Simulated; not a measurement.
# InSb: stress in a strained cell

Aim: deform InSb (equal xx and yy strain of -1 %) and compute stress, forces and field gradients with LAPW, PAW and all-electron datasets made for the crystal.

Computed with an electronic-structure code (DFT LDA, scalar-relativistic, unless a step's input says otherwise).

**1. The system as given**

The structure is orthorhombic, space group Pmmn (No. 59). The conventional cell has a = 5.357 Å, b = 5.712 Å, c = 3.063 Å, α = 90.00°, β = 90.00°, γ = 90.00°. In (site symmetry mm2) has 4 Sb at 2.73 to 2.90 Å and 2 In at 3.06 Å as nearest neighbours. Around Sb (site symmetry mm2) lie 4 In at 2.73 to 2.90 Å and 2 Sb at 3.06 Å.

Structure file:

```cif
data_structure
_symmetry_space_group_name_H-M 'P 1'
_symmetry_Int_Tables_number 1
_cell_length_a 5.3570
_cell_length_b 5.7120
_cell_length_c 3.0630
_cell_angle_alpha 90.000
_cell_angle_beta 90.000
_cell_angle_gamma 90.000
_cell_volume 93.73
loop_
_atom_site_label
_atom_site_type_symbol
_atom_site_fract_x
_atom_site_fract_y
_atom_site_fract_z
_atom_site_occupancy
In1 In 0.00000 0.00000 0.00000 1
In2 In 0.50000 0.50000 0.00000 1
Sb1 Sb 0.50000 0.00000 0.83500 1
Sb2 Sb 0.00000 0.50000 0.16500 1
```

Atoms are numbered in the order of the input: In1, In2, Sb3, Sb4.

**2. The deformed structure**

Space group Pmmn before, Pmmn after.

**3. Full-potential LAPW**

Contents of input.yaml:

```yaml
crystal:
  lattice:
    - [5.30343, 0.0, 0.0]
    - [0.0, 5.65488, 0.0]
    - [0.0, 0.0, 3.063]
  atoms:
    - { symbol: In, position: [0.0, 0.0, 0.0] }
    - { symbol: In, position: [0.5, 0.5, 0.0] }
    - { symbol: Sb, position: [0.5, 0.0, 0.835] }
    - { symbol: Sb, position: [0.0, 0.5, 0.165] }
kpoints:
  mp_grid: { grid: [6, 6, 11] }
  band_path:
    path:
      - [0.0, 0.0, 0.0]
      - [0.5, 0.0, 0.0]
      - [0.5, 0.5, 0.0]
      - [0.0, 0.5, 0.0]
      - [0.0, 0.0, 0.0]
      - [0.0, 0.0, 0.5]
      - [0.5, 0.0, 0.5]
      - [0.5, 0.5, 0.5]
      - [0.0, 0.5, 0.5]
    npoints: 5
scf:
  occupations: { method: fermi_dirac, width: 0.08 }
hamiltonian:
  xc: lda
  pseudopotentials: { kind: all_electron, lapw: { basis_error: 0.001 } }
output:
  forces: true
  stress: true
  eigenvalues: true
```

Launch:

```
> dft run input.yaml --threads 1 --pin off --max-ram 6144MiB --backend cpu --events-out ev --progress --plain --runs-dir out
```

The program printed:

```text
LAPW: plane waves up to 8.581 Å⁻¹, error target 1.0e-3 eV per atom; small_component_spin mean_spin; In in spheres of 1.353 Å, 21 of its electrons in bands, Dirac shells []; Sb in spheres of 1.346 Å, 23 of its electrons in bands, Dirac shells []
Engine: dft
Pseudopotentials: kind: all_electron
Pseudopotential: In, LAPW, valence charge 21, Koelling and Harmon's equation, gaussian nucleus
Pseudopotential: Sb, LAPW, valence charge 23, Koelling and Harmon's equation, gaussian nucleus
Functional definition: SPW92
  exchange = slater_x
  correlation = pw_c
Crystal: 4 atoms, lattice volume = 91.860 Å³
Basis set: ecut = 280.51617977985956 eV, 977 PW (Γ), exchange–correlation at level 2
Bands: 53, of which v1, the nominal top of the filled ones, is band 44 counted from 1 (43 counted from 0)
Symmetry: 8 space group operations
Space group: Pmmn (ITA 59), of the structure as read, at distance tolerance 4.5e-5 Å
k-points: 96 of 396
Non-local potential: In, projectors of the file, none
Non-local potential: Sb, projectors of the file, none
Initial density: superposition of atomic densities (chi_scale 0.1, normalization cell, long waves kept (reshape's long-wave potential 0.00 eV rms))
Initial wavefunctions: plane waves of lowest kinetic energy (no species holds an atomic orbital)
Functional: x = slater, c = lda
iter 1 solved again at ethr=2.72e-4 eV; its pass at ethr=1.00e-1 eV (dr2=2.39e-1 eV) is discarded
SCF iter   1: F=—  HF=-672249.688127 eV  |F-HF|=—  |Δ(HF+E_count)|=         —  Δρ=1.55e-2  dr2=2.41e-1  ethr=2.72e-4  ⟨swp⟩=3.0  Hψ=33245  notcnv=0
preconditioner: auto → Kerker (q_TF=auto, 2.709 Å⁻¹)  [metal: Δε(μ)=0.061 eV  Ē_g=14.929 eV  σ=0.080 eV  W_gap=0.19  n_scr=38 (ndim 8)  ℏωp=23.2 eV  f_vac=0.000  D(μ)=1.63/eV (n_scr^D=8)]
SCF iter   2: F=—  HF=-672249.548488 eV  |F-HF|=—  |Δ(HF+E_count)|=   1.40e-1  Δρ=9.56e-3  dr2=9.70e-2  ethr=2.72e-4  ⟨swp⟩=2.0  Hψ=14542  notcnv=0
SCF iter   3: F=—  HF=-672249.528360 eV  |F-HF|=—  |Δ(HF+E_count)|=   2.01e-2  Δρ=5.58e-3  dr2=3.85e-2  ethr=1.10e-4  ⟨swp⟩=2.0  Hψ=14254  notcnv=0
iter 4 solved again at ethr=4.07e-6 eV; its pass at ethr=4.38e-5 eV (dr2=3.58e-3 eV) is discarded
SCF iter   4: F=—  HF=-672249.519566 eV  |F-HF|=—  |Δ(HF+E_count)|=   8.79e-3  Δρ=1.55e-3  dr2=3.57e-3  ethr=4.07e-6  ⟨swp⟩=2.0  Hψ=24738  notcnv=0
SCF iter   5: F=—  HF=-672249.519110 eV  |F-HF|=—  |Δ(HF+E_count)|=   4.56e-4  Δρ=4.52e-4  dr2=4.01e-4  ethr=4.06e-6  ⟨swp⟩=2.0  Hψ=14255  notcnv=0
SCF iter   6: F=—  HF=-672249.518709 eV  |F-HF|=—  |Δ(HF+E_count)|=   4.01e-4  Δρ=2.51e-4  dr2=6.03e-5  ethr=4.56e-7  ⟨swp⟩=2.0  Hψ=14254  notcnv=0
SCF iter   7: F=—  HF=-672249.518710 eV  |F-HF|=—  |Δ(HF+E_count)|=   9.53e-7  Δρ=8.03e-5  dr2=9.00e-6  ethr=6.85e-8  ⟨swp⟩=2.0  Hψ=14254  notcnv=0
SCF iter   8: F=—  HF=-672249.518708 eV  |F-HF|=—  |Δ(HF+E_count)|=   1.74e-6  Δρ=1.63e-5  dr2=2.70e-7  ethr=1.02e-8  ⟨swp⟩=2.3  Hψ=14299  notcnv=0
SCF iter   9: F=-672249.518708 eV  HF=-672249.518708 eV  |F-HF|=3.00e-8  |Δ(HF+E_count)|=   1.66e-7  Δρ=8.02e-6  dr2=5.21e-8  ethr=3.06e-10  ⟨swp⟩=2.0  Hψ=14254  notcnv=0
SCF 1 converged in 9 iterations: F = -672249.518708 eV  dr2 = 5.21e-8
NSCF: frozen V_eff on 41 k-points
SCF converged after 9 iterations
Free energy (F): -672249.518708 eV
Harris-Foulkes:  -672249.518708 eV  (|F-HF|=3.00e-8)
Internal energy: -672249.485818 eV  (E = F + TS)
E sigma→0 (E₀):  -672249.502263 eV
Entropy (-TS):   -0.032890 eV (-8.223 meV/atom)
Fermi energy:    16.473311 eV
--- Per-component energies (eV) ---
  E_band       = -2600.475692
  E_kinetic    = 706944.641196
  E_xc         = -17415.078279
  E_electrostatic = -1361779.048735  (all electrons and nuclei)
  E_smearing   = -0.032890  (= −TS)
  E_closure    = 0.000000  (closes the sum)
  E_atoms      = -672234.247798  (free atoms, spherical and without spin; not in F)
  Σ components = -672249.518708   (vs F -672249.518708, Δ=0.00e0)
  Basis errors (estimates in eV, not in F): energy 3.8e-4 per atom: plane waves 3.5e-4 (1.9e-4 summed), levels above the bands 1.6e-40, relativity 6.0e-9, radial functions 2.3e-5, core shells 3.6e-7; eigenvalues (radial functions only) 9.1e-7; not estimated: angular momenta, meshes, grids; target (lapw.basis_error) 1.0e-3; muffin-tin radii In 1.353 Å, Sb 1.346 Å
--- Forces (eV/Å), atoms counted from 1 ---
  atom   1  In     0.00000000     0.00000000     0.28130141
  atom   2  In     0.00000000    -0.00000000    -0.28130141
  atom   3  Sb     0.00000000    -0.00000000    -0.71109196
  atom   4  Sb     0.00000000     0.00000000     0.71109196
  max |Σ_I F_I| component: 0.00e0 eV/Å
--- Stress (GPa, compression-positive) ---
       26.712280      -0.000000      -0.000000
       -0.000000      11.050145       0.000000
       -0.000000       0.000000       4.576075
  P = ⅓ Tr σ = 14.1128 GPa (141.128 kbar)
--- Band table (eV; the first three rows and the last of 96) ---
  k-point 0: bands = ["-127.3317", "-127.3317", "-98.9273", "-98.9273", "-80.4829", "-80.4829", "-80.4639", "-80.4639", "-80.4431", "-80.4430", "-57.5374", "-57.5371", "-57.5228", "-57.5227", "-57.5170", "-57.5166", "-12.6655", "-12.6637", "-12.5674", "-12.5620", "-12.5376", "-12.5271", "-12.5257", "-12.5162", "-12.4973", "-12.4957", "1.1532", "1.2129", "1.3664", "1.5553", "1.5880", "1.7268", "1.7645", "1.7844", "1.8131", "1.8363", "3.5678", "6.7925", "10.5180", "10.5733", "10.6207", "13.5089", "13.8861", "14.2571", "19.6765", "20.6485", "20.6505", "22.9065", "23.8660", "25.3326", "25.7051", "26.2956", "26.9328"]
  k-point 1: bands = ["-127.3317", "-127.3317", "-98.9273", "-98.9273", "-80.4832", "-80.4832", "-80.4639", "-80.4639", "-80.4430", "-80.4430", "-57.5374", "-57.5371", "-57.5239", "-57.5238", "-57.5169", "-57.5165", "-12.6518", "-12.6500", "-12.5656", "-12.5606", "-12.5369", "-12.5319", "-12.5306", "-12.5160", "-12.5021", "-12.5005", "1.1685", "1.2503", "1.4120", "1.5587", "1.5929", "1.7287", "1.7409", "1.7636", "1.7901", "1.8165", "3.7065", "6.8991", "10.6572", "10.6993", "10.7602", "13.6386", "13.9974", "14.3829", "18.4302", "19.7808", "20.4177", "22.9598", "24.6306", "24.7568", "24.9846", "25.6780", "26.4002"]
  k-point 2: bands = ["-127.3316", "-127.3316", "-98.9271", "-98.9271", "-80.4839", "-80.4839", "-80.4639", "-80.4638", "-80.4430", "-80.4430", "-57.5372", "-57.5368", "-57.5268", "-57.5268", "-57.5167", "-57.5163", "-12.6171", "-12.6157", "-12.5583", "-12.5549", "-12.5449", "-12.5437", "-12.5349", "-12.5153", "-12.5148", "-12.5134", "1.2086", "1.3487", "1.5359", "1.5681", "1.6075", "1.6790", "1.7087", "1.7296", "1.7339", "1.7639", "4.1206", "7.2180", "11.0603", "11.0839", "11.1625", "14.0061", "14.3254", "14.7384", "16.0034", "18.2852", "20.0951", "22.3195", "22.5641", "23.2786", "24.3520", "24.7479", "26.2679"]
  k-point 95: bands = ["-127.3315", "-127.3315", "-98.9267", "-98.9267", "-80.4865", "-80.4865", "-80.4637", "-80.4637", "-80.4428", "-80.4428", "-57.5364", "-57.5364", "-57.5363", "-57.5363", "-57.5158", "-57.5158", "-12.5873", "-12.5873", "-12.5635", "-12.5635", "-12.5556", "-12.5556", "-12.5205", "-12.5205", "-12.4677", "-12.4677", "1.4736", "1.4736", "1.5017", "1.5017", "1.5917", "1.5917", "1.6356", "1.6356", "1.8929", "1.8929", "7.6829", "7.6829", "10.8147", "10.8147", "12.0709", "12.0709", "13.6339", "13.6339", "19.0921", "19.0921", "20.5727", "20.5727", "21.5792", "21.5792", "21.7795", "21.7795", "23.8568"]
```


In short: pressure 14.11 GPa; no gap; largest force 0.711 eV/Å.

**4. PAW with frozen cores**

Contents of input.yaml:

```yaml
crystal:
  lattice:
    - [5.30343, 0.0, 0.0]
    - [0.0, 5.65488, 0.0]
    - [0.0, 0.0, 3.063]
  atoms:
    - { symbol: In, position: [0.0, 0.0, 0.0] }
    - { symbol: In, position: [0.5, 0.5, 0.0] }
    - { symbol: Sb, position: [0.5, 0.0, 0.835] }
    - { symbol: Sb, position: [0.0, 0.5, 0.165] }
kpoints:
  mp_grid: { grid: [6, 6, 11] }
scf:
  occupations: { method: fermi_dirac, width: 0.08 }
hamiltonian:
  xc: lda
  pseudopotentials: { kind: paw }
output:
  forces: true
  stress: true
  eigenvalues: true
  efg: { contact_densities: true }
```

Launch:

```
> dft run input.yaml --threads 1 --pin off --max-ram 6144MiB --backend cpu --events-out ev --progress --plain --runs-dir out
```

The program printed:

```text
In, Sb: output.efg is read without spin–orbit coupling, which moves field gradients at and beside such atoms by some per cent and up to a factor of two; PAW files take it under magnetization.noncollinear and magnetization.spin_orbit
[... 1 set-up line as earlier in the session ...]
Pseudopotentials: kind: paw
Pseudopotential: In, paw, valence charge 13, recommended cutoff 420 eV (normal)
Pseudopotential: Sb, paw, valence charge 15, recommended cutoff 420 eV (normal)
[... 3 set-up lines as earlier in the session ...]
Crystal: 4 atoms, lattice volume = 91.860 Å³
Basis set: ecut = 420 eV, 1781 PW (Γ)
Bands: 34, of which v1, the nominal top of the filled ones, is band 28 counted from 1 (27 counted from 0)
[... 2 set-up lines as earlier in the session ...]
k-points: 96 of 396
Non-local potential: In, projectors of the file, l = 0: 2, l = 1: 2, l = 2: 2, l = 3: 2
Non-local potential: Sb, projectors of the file, l = 0: 2, l = 1: 2, l = 2: 2, l = 3: 2
PAW form: soft (Blöchl's): semilocal exchange-correlation on the pseudo side does not see the compensation charge
PAW frozen core: In, regenerated for the run's functional, and the local potential with it (the file was generated under x = pbe(κ = 0.804, μ = 0.2195149727645171), c = pbe(β = 0.06672455060314922))
PAW frozen core: Sb, regenerated for the run's functional, and the local potential with it (the file was generated under x = pbe(κ = 0.804, μ = 0.2195149727645171), c = pbe(β = 0.06672455060314922))
PAW one-centre angular grid: In, 590 points (default); XC on 64 Gauss nodes
PAW one-centre angular grid: Sb, 590 points (default); XC on 64 Gauss nodes
Initial density: superposition of atomic densities (neutral atoms: chi_scale 0, normalization atom), corrected by the library's trained network
Initial wavefunctions: pseudopotential atomic-orbital guess
[... 1 set-up line as earlier in the session ...]
SCF iter   1: F=—  HF=-23585.209129 eV  |F-HF|=—  |Δ(HF+E_count)|=         —  Δρ=8.75e-3  dr2=3.17e-2  ethr=1.77e-3  ⟨swp⟩=7.1  Hψ=15328  notcnv=0
preconditioner: auto → Kerker (q_TF=auto, 2.512 Å⁻¹)  [metal: Δε(μ)=0.016 eV  Ē_g=13.961 eV  σ=0.080 eV  W_gap=0.05  n_scr=22 (ndim 8)  ℏωp=23.2 eV  f_vac=0.000  D(μ)=1.62/eV (n_scr^D=8)]
SCF iter   2: F=—  HF=-23585.199341 eV  |F-HF|=—  |Δ(HF+E_count)|=   9.79e-3  Δρ=4.04e-3  dr2=6.52e-3  ethr=5.66e-5  ⟨swp⟩=2.3  Hψ=5511  notcnv=0
SCF iter   3: F=—  HF=-23585.197181 eV  |F-HF|=—  |Δ(HF+E_count)|=   2.16e-3  Δρ=6.25e-4  dr2=2.51e-4  ethr=1.16e-5  ⟨swp⟩=2.8  Hψ=6377  notcnv=0
SCF iter   4: F=—  HF=-23585.197121 eV  |F-HF|=—  |Δ(HF+E_count)|=   5.96e-5  Δρ=1.34e-4  dr2=2.07e-5  ethr=4.48e-7  ⟨swp⟩=2.0  Hψ=3931  notcnv=0
SCF iter   5: F=—  HF=-23585.197117 eV  |F-HF|=—  |Δ(HF+E_count)|=   3.87e-6  Δρ=4.73e-5  dr2=2.99e-6  ethr=3.69e-8  ⟨swp⟩=2.4  Hψ=5785  notcnv=0
SCF iter   6: F=—  HF=-23585.197116 eV  |F-HF|=—  |Δ(HF+E_count)|=   8.44e-7  Δρ=1.12e-5  dr2=1.25e-7  ethr=5.33e-9  ⟨swp⟩=2.9  Hψ=5944  notcnv=0
SCF iter   7: F=-23585.197116 eV  HF=-23585.197116 eV  |F-HF|=5.17e-10  |Δ(HF+E_count)|=   1.22e-9  Δρ=2.58e-6  dr2=5.83e-9  ethr=1.79e-10  ⟨swp⟩=5.9  Hψ=11738  notcnv=0
SCF 1 converged in 7 iterations: F = -23585.197116 eV  dr2 = 5.83e-9
SCF converged after 7 iterations
Free energy (F): -23585.197116 eV
Harris-Foulkes:  -23585.197116 eV  (|F-HF|=5.17e-10)
Internal energy: -23585.164216 eV  (E = F + TS)
E sigma→0 (E₀):  -23585.180666 eV
Entropy (-TS):   -0.032900 eV (-8.225 meV/atom)
Fermi energy:    12.859498 eV
--- Per-component energies (eV) ---
  E_band       = -242.272101
  E_kinetic    = 916.386528
  E_local      = -4832.452427  (includes V_loc(G=0)·N_el)
  E_nonlocal   = 1473.929842
  E_hartree    = 2100.842714
  E_xc         = -710.479995
  E_vxc        = -406.536535  (∫ρ·V_xc dr)
  E_paw        = -16882.762407  (= ΣΔE_a)
  E_vpaw       = -1595.284022  (= ΣTr[D̂ρ^β])
  E_aug_tail   = 0.000046  (compensation charges beyond the density's cutoff)
  E_ewald      = -5652.315236
  E_core_change = 1.686720  (= ΣΔE_core)
  E_smearing   = -0.032900  (= −TS)
  E_closure    = -0.000000  (closes the sum)
  Σ components = -23585.197116   (vs F -23585.197116, Δ=0.00e0)
--- Forces (eV/Å), atoms counted from 1 ---
  atom   1  In     0.00000000     0.00000000     0.28155656
  atom   2  In     0.00000000     0.00000000    -0.28155656
  atom   3  Sb     0.00000000    -0.00000000    -0.71067332
  atom   4  Sb     0.00000000     0.00000000     0.71067332
  max |Σ_I F_I| component: 0.00e0 eV/Å
--- Stress (GPa, compression-positive) ---
       26.691896      -0.000000      -0.000000
       -0.000000      11.011464       0.000000
       -0.000000       0.000000       4.543101
  P = ⅓ Tr σ = 14.0822 GPa (140.822 kbar)
--- PAW observables at the nuclei: V_zz in 10²¹ V/m², potentials from the cell's mean, atoms counted from 1 ---
  atom   1  In V_zz =    -7.935503   η = 0.8257   by run symmetry: allowed
            electrostatic potential = -7943.076467 V   contact ρ = 1128510.590415 e/Å³
  atom   2  In V_zz =    -7.935503   η = 0.8257   by run symmetry: allowed
            electrostatic potential = -7943.076467 V   contact ρ = 1128510.590415 e/Å³
  atom   3  Sb V_zz =   +15.271849   η = 0.0116   by run symmetry: allowed
            electrostatic potential = -8413.881566 V   contact ρ = 1344758.395404 e/Å³
  atom   4  Sb V_zz =   +15.271849   η = 0.0116   by run symmetry: allowed
            electrostatic potential = -8413.881566 V   contact ρ = 1344758.395404 e/Å³
--- Band table (eV; the first three rows and the last of 96) ---
  k-point 0: bands = ["-16.2967", "-16.2949", "-16.1937", "-16.1883", "-16.1647", "-16.1589", "-16.1574", "-16.1435", "-16.1262", "-16.1245", "-2.4639", "-2.4038", "-2.2490", "-2.0614", "-2.0280", "-1.8900", "-1.8536", "-1.8337", "-1.8022", "-1.7790", "-0.0463", "3.1779", "6.9058", "6.9609", "7.0068", "9.8948", "10.2714", "10.6455", "16.0611", "17.0363", "17.0382", "19.2964", "20.2487", "21.7230"]
  k-point 1: bands = ["-16.2831", "-16.2813", "-16.1919", "-16.1869", "-16.1640", "-16.1637", "-16.1623", "-16.1432", "-16.1309", "-16.1293", "-2.4486", "-2.3665", "-2.2035", "-2.0579", "-2.0231", "-1.8881", "-1.8771", "-1.8544", "-1.8252", "-1.7988", "0.0925", "3.2845", "7.0449", "7.0869", "7.1462", "10.0244", "10.3827", "10.7713", "14.8165", "16.1654", "16.8043", "19.3496", "21.0156", "21.1417"]
  k-point 2: bands = ["-16.2485", "-16.2470", "-16.1847", "-16.1812", "-16.1766", "-16.1754", "-16.1621", "-16.1436", "-16.1425", "-16.1422", "-2.4083", "-2.2685", "-2.0798", "-2.0486", "-2.0083", "-1.9389", "-1.9093", "-1.8856", "-1.8830", "-1.8513", "0.5067", "3.6036", "7.4480", "7.4715", "7.5484", "10.3918", "10.7107", "11.1267", "12.3893", "14.6704", "16.4799", "18.7061", "18.9521", "19.6643"]
  k-point 95: bands = ["-16.2189", "-16.2189", "-16.1917", "-16.1917", "-16.1842", "-16.1842", "-16.1477", "-16.1477", "-16.0977", "-16.0977", "-2.1435", "-2.1435", "-2.1152", "-2.1152", "-2.0239", "-2.0239", "-1.9810", "-1.9810", "-1.7234", "-1.7234", "4.0692", "4.0692", "7.2020", "7.2020", "8.4572", "8.4572", "10.0210", "10.0210", "15.4792", "15.4792", "16.9576", "16.9576", "17.9670", "17.9670"]
```

Hardware: 1 thread of Arm Neoverse V2, shared host; peak memory 0.53 GiB.

Read from it: pressure 14.08 GPa; no gap; largest force 0.711 eV/Å; Vzz In1 -7.94 (η = 0.83), Sb3 15.27 (η = 0.01) (10²¹ V/m²).

(Part 1 of 2 ends here.)
